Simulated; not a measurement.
# The first electron to leave Ga⁷⁺

Aim: remove one electron from each of the outer sub-shells of Ga⁷⁺ ([Ar] 3d6) in turn, let the ion relax, and find the cheapest removal. The parent's configuration is the lowest that an earlier search found at this level.

Method: scalar-relativistic Kohn-Sham, BLYP, spin-polarised, spherical densities, finite nucleus; open shells are filled with parallel spins first. Code: a radial shooting solver on a logarithmic mesh, Libxc functionals.

1 further run of the same task is left out (set aside as unsound or not needed).

## Step 1: The system

- element: gallium (Z = 31)
- charge: +7
- electrons: 24
- configuration: [Ar] 3d6
- nuclear rms radius: 3.9973 fm

Outer shells as boxes (Hund's rule):

Ga⁷⁺
```
[Ar] core
3d [↑↓][↑ ][↑ ][↑ ][↑ ]
```

In the logs a row gives level, spin channel, occupation and eigenvalue; Etot, Ekin, Encl (electron-nucleus), Eh (Hartree) and Exc are energies, all in hartree; err is the last residual, it the number of iterations.

## Step 2: The parent, Ga⁷⁺

From an earlier run at this level the parent has E = -1927.299082 hartree and these outer levels (eV):

```
  level  occupation  energy (eV)
  2p up           3      -1256.8
2p down           3      -1253.9
  3s up           1      -294.11
3s down           1      -287.65
  3p up           3      -243.83
3p down           3      -237.45
  3d up           5      -161.88
3d down           1      -155.31
```

## Step 3: Remove 3d: [Ar] 3d5

Settings of this run:

```text
Z 31
configuration [Ar] 3d5
relativity scalar-relativistic
functional b88,lyp
spin polarised
nucleus finite rms 3.9973 fm
c 137.035999084
```

Log:

```text
1s      1   1.0000        -383.04041411
2s      1   1.0000         -53.60900733
2p      1   3.0000         -47.58430646
3s      1   1.0000         -12.01266075
3p      1   3.0000         -10.15610154
3d      1   5.0000          -7.14906004
1s      2   1.0000        -383.03994563
2s      2   1.0000         -53.42120276
2p      2   3.0000         -47.44283686
3s      2   1.0000         -11.69796834
3p      2   3.0000          -9.84425625
3d      2   0.0000          -6.82309967
Etot -1921.039361318404
Ekin 1954.5061353863268
Encl -4469.463322546643
Eh 664.1311520637245
Exc -70.21332622181194
err 3.366409283416921e-09
it 18
```

E − E(parent) = 170.34 eV.

## Step 4: Remove 3p: [Ne] 3s2 3p5 3d6

Input: that of step 3 with these lines changed.

```diff
@@ -1,3 +1,3 @@
 Z 31
-configuration [Ar] 3d5
+configuration [Ne] 3s2 3p5 3d6
 relativity scalar-relativistic
```

Log:

```text
1s      1   1.0000        -383.23485167
2s      1   1.0000         -53.60224535
2p      1   3.0000         -47.60558666
3s      1   1.0000         -12.02225349
3p      1   3.0000         -10.16669870
3d      1   5.0000          -7.14499376
1s      2   1.0000        -383.20757031
2s      2   1.0000         -53.43608072
2p      2   3.0000         -47.46580333
3s      2   1.0000         -11.69500044
3p      2   2.0000          -9.84343539
3d      2   1.0000          -6.82146688
Etot -1918.0193493364166
Ekin 1951.3988102509684
Encl -4462.916920545
Eh 663.5700676166462
Exc -70.0713066590312
err 5.82220268418194e-09
it 18
```

E − E(parent) = 252.51 eV.

## Step 5: Remove 3s: [Ne] 3s1 3p6 3d6

Settings of this run:

```text
Z 31
configuration [Ne] 3s1 3p6 3d6
relativity scalar-relativistic
functional b88,lyp
spin polarised
nucleus finite rms 3.9973 fm
c 137.035999084
```

Log:

```text
1s      1   1.0000        -383.22143629
2s      1   1.0000         -53.60722976
2p      1   3.0000         -47.60025940
3s      1   1.0000         -12.03193251
3p      1   3.0000         -10.17464626
3d      1   5.0000          -7.15405412
1s      2   1.0000        -383.19013716
2s      2   1.0000         -53.43420144
2p      2   3.0000         -47.46309126
3s      2   0.0000         -11.69961463
3p      2   3.0000          -9.84909991
3d      2   1.0000          -6.82924956
Etot -1916.1681155403598
Ekin 1949.3801329096432
Encl -4459.032501048283
Eh 663.5076006931317
Exc -70.02334809485194
err 3.6182666107029544e-09
it 19
```

E − E(parent) = 302.89 eV.

## Step 6: Remove 2p: [He] 2s2 2p5 3s2 3p6 3d6

Settings of this run:

```text
Z 31
configuration [He] 2s2 2p5 3s2 3p6 3d6
relativity scalar-relativistic
functional b88,lyp
spin polarised
nucleus finite rms 3.9973 fm
c 137.035999084
```

Log:

```text
1s      1   1.0000        -386.41018784
2s      1   1.0000         -55.33961254
2p      1   3.0000         -49.62466970
3s      1   1.0000         -12.23990651
3p      1   3.0000         -10.40113612
3d      1   5.0000          -7.37763957
1s      2   1.0000        -386.22982223
2s      2   1.0000         -54.89156241
2p      2   2.0000         -49.16192682
3s      2   1.0000         -11.96564676
3p      2   3.0000         -10.12414534
3d      2   1.0000          -7.08185987
Etot -1879.7055259056326
Ekin 1912.758110302716
Encl -4364.347417154884
Eh 639.9613173133105
Exc -68.07753636677498
err 5.154448946342886e-09
it 18
```

E − E(parent) = 1295.1 eV.

## Step 7: All runs together

```
     case       final configuration  Δ-SCF (eV)  −ε of the level emptied (eV)
remove 3d                  [Ar] 3d5      170.34                        155.31
remove 3p          [Ne] 3s2 3p5 3d6      252.51                        237.45
remove 3s          [Ne] 3s1 3p6 3d6      302.89                        287.65
remove 2p  [He] 2s2 2p5 3s2 3p6 3d6      1295.1                        1253.9
```

The 3d electron leaves first, at 170.34 eV; the next cheapest, 3p, costs 252.51 eV. 3d is also the highest occupied level of the parent. NIST lists 170 eV (theoretical), between the same two configurations. Open shells are spherical and high-spin; term and fine-structure splittings are not resolved.

Time and hardware: 5 timed runs behind this took 0.23 to 0.3 s of wall time each (median 0.29 s), on one thread (processor not recorded).
